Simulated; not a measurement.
# GeH2 (singlet): correlated methods under varied settings at distance Ge1–H3 = 1.276 Å

What do other methods and options give for GeH2 (singlet) at this geometry, and how long do they take?

The runs use an electronic-structure code, Gaussian basis; the settings change from run to run.

17 further runs of the same task are left out: 1 for a mislabelled method, 13 that didn't finish, 3 set aside as unsound or not needed.

### 1 The system

The geometry derives from a PBE0/def2-TZVP stationary point (not a proven minimum). One bond is set to the value named and the two fragments are kept rigid. No spin-orbit coupling is included. The filled d shell of Ge may be among the frozen orbitals whatever the setting's name suggests; the logs give the count.

3 atoms, charge 0, spin multiplicity 1.

Atoms are counted from 1 here; the program's logs count them from 0.

Bond lengths: Ge1–H2 1.594 Å, Ge1–H3 1.276 Å. Angles: H2–Ge1–H3 90.6°.

### 2 CASCI(6,6)/def2-mTZVP

in.yaml

```yaml
crystal:
  periodic: [false, false, false]
  atoms:
    - {symbol: Ge, position_ang: [0.000000, -0.027246, 0.003054]}
    - {symbol: H, position_ang: [0.000000, 1.093604, -1.130434]}
    - {symbol: H, position_ang: [0.000000, 0.869945, 0.910371]}
basis:
  gaussian: {orbitals: def2-mTZVP}
correlation: {active_space: {window: {electrons: 6, orbitals: 6}, fixed_orbitals: true, states: [{multiplicity: 1, weights: [1, 0.5, 1]}], root: 2}}
accuracy: high
```

Launch:

```sh
$ dft run in.yaml --threads 1 --pin off --events-out ev --progress --plain --max-ram 2393MiB
```

Output:

```text
Functional definition: HF
  name "HF"
  cite "Fock, Z. Phys. 61, 126 (1930) doi:10.1007/BF01340294"
  parent pbe
  exchange = exact_x
  correlation = 0
683 factors; integrals over basis functions are off by at most 4.6e-9 eV
mean field evaluation 1: about -56502.0600 eV, gradient 7.7e0 eV
mean field evaluation 2: about -56502.1688 eV, gradient 7.9e0 eV
mean field evaluation 4: about -56502.4707 eV, gradient 1.6e0 eV
mean field evaluation 8: about -56502.4753 eV, gradient 3.4e-4 eV
mean field evaluation 16: about -56502.4753 eV, gradient 2.7e-8 eV
mean field -56502.47530811 eV, -2076.4276688198 hartree, gradient 2.7e-8 eV, S^2 0.000000; 0 other end points of the search recorded, 0 dependent functions left out
reference -56502.47530811 eV, -2076.4276688198 hartree; 17, 17 occupied and 25, 25 virtual orbitals, 683 factors
state -56502.82066234 eV, -2076.4403603534 hartree
state -56499.98401930 eV, -2076.3361156447 hartree
state -56497.44915409 eV, -2076.2429610665 hartree
Total energy: -56497.44915409 eV, -2076.2429610665 hartree
```

It took 0.48 s on 1 thread of Intel Xeon Platinum 8488C, shared host.

From the report: 200 determinants; active occupations (of the averaged states) 1.99, 1.77, 1.60, 0.61, 0.02, 0.00.

### 3 CASSCF(2,10)/def2-mTZVP

in.yaml

```yaml
crystal:
  periodic: [false, false, false]
  atoms:
    - {symbol: Ge, position_ang: [0.000000, -0.027246, 0.003054]}
    - {symbol: H, position_ang: [0.000000, 1.093604, -1.130434]}
    - {symbol: H, position_ang: [0.000000, 0.869945, 0.910371]}
basis:
  gaussian: {orbitals: def2-mTZVP}
correlation: {active_space: {window: {electrons: 2, orbitals: 10}, states: [{multiplicity: 1, weights: [1, 0.5, 1]}, {multiplicity: 3, weights: [1]}], root: 0}}
```

Same command.

Output:

```text
Functional definition: HF
  name "HF"
  cite "Fock, Z. Phys. 61, 126 (1930) doi:10.1007/BF01340294"
  parent pbe
  exchange = exact_x
  correlation = 0
635 factors; integrals over basis functions are off by at most 1.6e-7 eV
mean field evaluation 1: about -56502.1828 eV, gradient 7.8e0 eV
mean field evaluation 2: about -56502.1833 eV, gradient 7.8e0 eV
mean field evaluation 4: about -56502.4713 eV, gradient 1.6e0 eV
mean field evaluation 8: about -56502.4753 eV, gradient 1.2e-3 eV
mean field -56502.47530808 eV, -2076.4276688187 hartree, gradient 1.6e-6 eV, S^2 0.000000; 0 other end points of the search recorded, 0 dependent functions left out
reference -56502.47530808 eV, -2076.4276688187 hartree; 17, 17 occupied and 25, 25 virtual orbitals, 635 factors
state -56503.08264348 eV, -2076.4499879830 hartree
state -56500.31512796 eV, -2076.3482836633 hartree
state -56497.06994704 eV, -2076.2290254644 hartree
state -56501.82205800 eV, -2076.4036623211 hartree
Total energy: -56503.08264348 eV, -2076.4499879830 hartree
```

Wall time 4.5 s (1 thread of Intel Xeon Platinum 8488C, shared host).

From the report: 100 determinants; active occupations (of the averaged states) 0.99, 0.97, 0.02, 0.01, 0.01, 0.00, 0.00, 0.00, 0.00, 0.00.

### 4 CCSDT(Q) on RHF/STO-3G

in.yaml

```yaml
crystal:
  periodic: [false, false, false]
  atoms:
    - {symbol: Ge, position_ang: [0.000000, -0.027246, 0.003054]}
    - {symbol: H, position_ang: [0.000000, 1.093604, -1.130434]}
    - {symbol: H, position_ang: [0.000000, 0.869945, 0.910371]}
basis:
  gaussian: {orbitals: STO-3G}
magnetization: {spin_polarized: false}
correlation: {method: ccsdt_q, electrons: all}
output: {forces: true}
```

The command is unchanged.

Output, cut to the lines that bear on the results:

```text
Functional definition: HF
  name "HF"
  cite "Fock, Z. Phys. 61, 126 (1930) doi:10.1007/BF01340294"
  parent pbe
[...]
231 factors; integrals over basis functions are off by at most 3.7e-8 eV
[...]
mean field -55859.87757522 eV, -2052.8126377043 hartree, gradient 2.2e-6 eV, S^2 0.000000; 0 other end points of the search recorded, 0 dependent functions left out; unrestricted orbitals would lower it
[...]
reference -55859.87757522 eV, -2052.8126377043 hartree; 17, 17 occupied and 3, 3 virtual orbitals, 231 factors
second order -0.85504514 eV of doubles, -0.00000000 eV of singles
cycle   1  -1.11187769 eV  change   -2.6e-1 eV  update   5.4e-2
[...]
cycle  12  -1.30525412 eV  change    2.4e-6 eV  update   3.9e-6
perturbative correction -0.00115211 eV, -0.0000423394 hartree
[...]
Total energy: -55861.18398145 eV, -2052.8606472480 hartree
Atom 0 at     0.000000    -0.027246     0.003054 Å, force    -0.000000    -2.281358    -4.364752 eV/Å
Atom 1 at     0.000000     1.093604    -1.130434 Å, force     0.000000    -1.002888     0.896874 eV/Å
Atom 2 at     0.000000     0.869945     0.910371 Å, force     0.000000     3.284245     3.467878 eV/Å
Dipole moment:     0.000000     0.110379     0.060262 e Å
```

It took 10 s on 1 thread of Intel Xeon Platinum 8488C, shared host.

From the report: correlation -1.3064 eV; T1 0.004; largest double amplitude 0.14.

### 5 NEVPT2(2,8)/6-31G

in.yaml: that of step 4 with these lines changed.

```diff
@@ -7,5 +7,4 @@
 basis:
-  gaussian: {orbitals: STO-3G}
-magnetization: {spin_polarized: false}
-correlation: {method: ccsdt_q, electrons: all}
+  gaussian: {orbitals: 6-31G, fitting: {mean_field: def2-universal-jkfit}}
+correlation: {method: sc_nevpt2, electrons: valence, active_space: {window: {electrons: 2, orbitals: 8}}}
 output: {forces: true}
```

The command is unchanged.

Output, cut to the lines that bear on the results:

```text
Functional definition: HF
  name "HF"
  cite "Fock, Z. Phys. 61, 126 (1930) doi:10.1007/BF01340294"
  parent pbe
[...]
302 factors; integrals over basis functions are off by at most 9.8e-2 eV
[...]
mean field -56493.10826718 eV, -2076.0834364146 hartree, gradient 5.1e-7 eV, S^2 0.000000; 0 other end points of the search recorded, 0 dependent functions left out; unrestricted orbitals would lower it
reference -56493.10826718 eV, -2076.0834364146 hartree; 17, 17 occupied and 16, 16 virtual orbitals, 302 factors
state -56493.61975654 eV, -2076.1022333021 hartree
state -56493.61975654 eV, -2076.1022333021 hartree; corrected -56498.89779789 eV, -2076.2961977441 hartree
state -56493.59683325 eV, -2076.1013908865 hartree
state -56493.59683325 eV, -2076.1013908865 hartree; corrected -56499.31421611 eV, -2076.3115008313 hartree
state -56493.59683325 eV, -2076.1013908865 hartree; corrected -56499.31421611 eV, -2076.3115008313 hartree
WARN: 3 active orbitals are nearly empty or full. The corrections depend on them more than the energy does, and are more stable in an active space without them
[...]
WARN: the results are in doubt because another end's mean lies 0.023 eV lower, and its corrected mean 0.416 eV higher
Total energy: -56499.31421611 eV, -2076.3115008313 hartree
Atom 0 at     0.000000    -0.027246     0.003054 Å, force     0.000000    -6.051052    -6.330000 eV/Å
Atom 1 at     0.000000     1.093604    -1.130434 Å, force     0.000000    -0.056790    -0.326840 eV/Å
Atom 2 at     0.000000     0.869945     0.910371 Å, force    -0.000000     6.107841     6.656840 eV/Å
Dipole moment:    -0.000000     0.096943     0.194052 e Å
In doubt: another end's mean lies 0.023 eV lower, and its corrected mean 0.416 eV higher
```

Run time: 9 s. Hardware: 1 thread of Intel Xeon Platinum 8488C, shared host.

From the report: 40 determinants; active occupations 1.94, 0.04, 0.01, 0.01, 0.00, 0.00, 0.00, 0.00. Mind the lines of doubt at the end of the log.

### 6 CCSD on UHF/pcseg-2

in.yaml

```yaml
crystal:
  periodic: [false, false, false]
  atoms:
    - {symbol: Ge, position_ang: [0.000000, -0.027246, 0.003054]}
    - {symbol: H, position_ang: [0.000000, 1.093604, -1.130434]}
    - {symbol: H, position_ang: [0.000000, 0.869945, 0.910371]}
basis:
  gaussian: {orbitals: pcseg-2}
magnetization: {spin_polarized: true, initial_magnetization: 0}
correlation: {method: ccsd, electrons: outside_noble_gas}
output: {forces: true}
```

Launched as before.

Output, cut to the lines that bear on the results:

```text
Functional definition: HF
  name "HF"
  cite "Fock, Z. Phys. 61, 126 (1930) doi:10.1007/BF01340294"
  parent pbe
[...]
446 factors; integrals over basis functions are off by at most 1.2e-3 eV
[...]
mean field -56503.04649372 eV, -2076.4486595037 hartree, gradient 2.1e-6 eV, S^2 0.345275; 6 other end points of the search recorded, 0 dependent functions left out
determinant -56503.04649372 eV, -2076.4486595037 hartree, with singles and doubles -56506.46606793 eV, -2076.5743265380 hartree
determinant -56501.55800069 eV, -2076.3939583937 hartree, with singles and doubles -56504.87079387 eV, -2076.5157012978 hartree
determinant -56502.97847414 eV, -2076.4461598303 hartree, with singles and doubles -56506.50272303 eV, -2076.5756735882 hartree
determinant -56503.04649372 eV, -2076.4486595037 hartree, with singles and doubles -56506.40137824 eV, -2076.5719492357 hartree
determinant -56502.97847414 eV, -2076.4461598303 hartree, with singles and doubles -56506.41317429 eV, -2076.5723827326 hartree
[...]
14 core orbitals not correlated: weight in the atoms' cores, before any rotation towards them, 0.999 or more for the frozen orbitals, at most 0.001 for the correlated occupied ones
reference -56502.97847414 eV, -2076.4461598303 hartree; 3, 3 occupied and 54, 54 virtual orbitals, 446 factors
second order -2.77744485 eV of doubles, -0.00000000 eV of singles
cycle   1  -3.43469988 eV  change    2.7e-7 eV  update   2.9e-6
[...]
cycle   5  -3.43469932 eV  change   4.9e-11 eV  update   4.4e-7
[...]
Total energy: -56506.41317346 eV, -2076.5723827022 hartree
Atom 0 at     0.000000    -0.027246     0.003054 Å, force     0.000000    -6.306482    -6.618469 eV/Å
Atom 1 at     0.000000     1.093604    -1.130434 Å, force    -0.000000    -0.092368    -0.123167 eV/Å
Atom 2 at     0.000000     0.869945     0.910371 Å, force    -0.000000     6.398850     6.741636 eV/Å
Dipole moment:    -0.000000     0.089813     0.126269 e Å
```

Run time: 9 s. Hardware: 1 thread of Intel Xeon Platinum 8488C, shared host.

From the report: ⟨S²⟩ of the determinant 0.000 (pure singlet: 0.00); correlation -3.4347 eV; T1 0.012; largest double amplitude 0.09.

### 7 The runs in one table

 † marks a result that the program doubts.

```tsv
level	correlated	functions	energy (eV)	time
CASCI(6,6)/def2-mTZVP (excited root 2 of an average)		42	-56497.4492	0.48 s
CASSCF(2,10)/def2-mTZVP (lowest root of an average)		42	-56503.0826	4.5 s
CCSDT(Q) on RHF/STO-3G	all	20	-55861.1840	10 s
NEVPT2(2,8)/6-31G †	valence	33	-56499.3142	9 s
CCSD on UHF/pcseg-2	outside noble gas	71	-56506.4132	9 s
```

### 8 What came out

| quantity | value |
| --- | --- |
| runs | 5 |
| quickest | CASCI(6,6)/def2-mTZVP (excited root 2 of an average), 0.48 s |
| slowest | CCSDT(Q) on RHF/STO-3G, 10 s |

**Reading.** Total energies in different bases, with other cores or another treatment of relativity can't be set against each other. CCSDT(Q) on RHF/STO-3G took 22 times as long as CASCI(6,6)/def2-mTZVP (excited root 2 of an average); the jobs differ in more than the method.
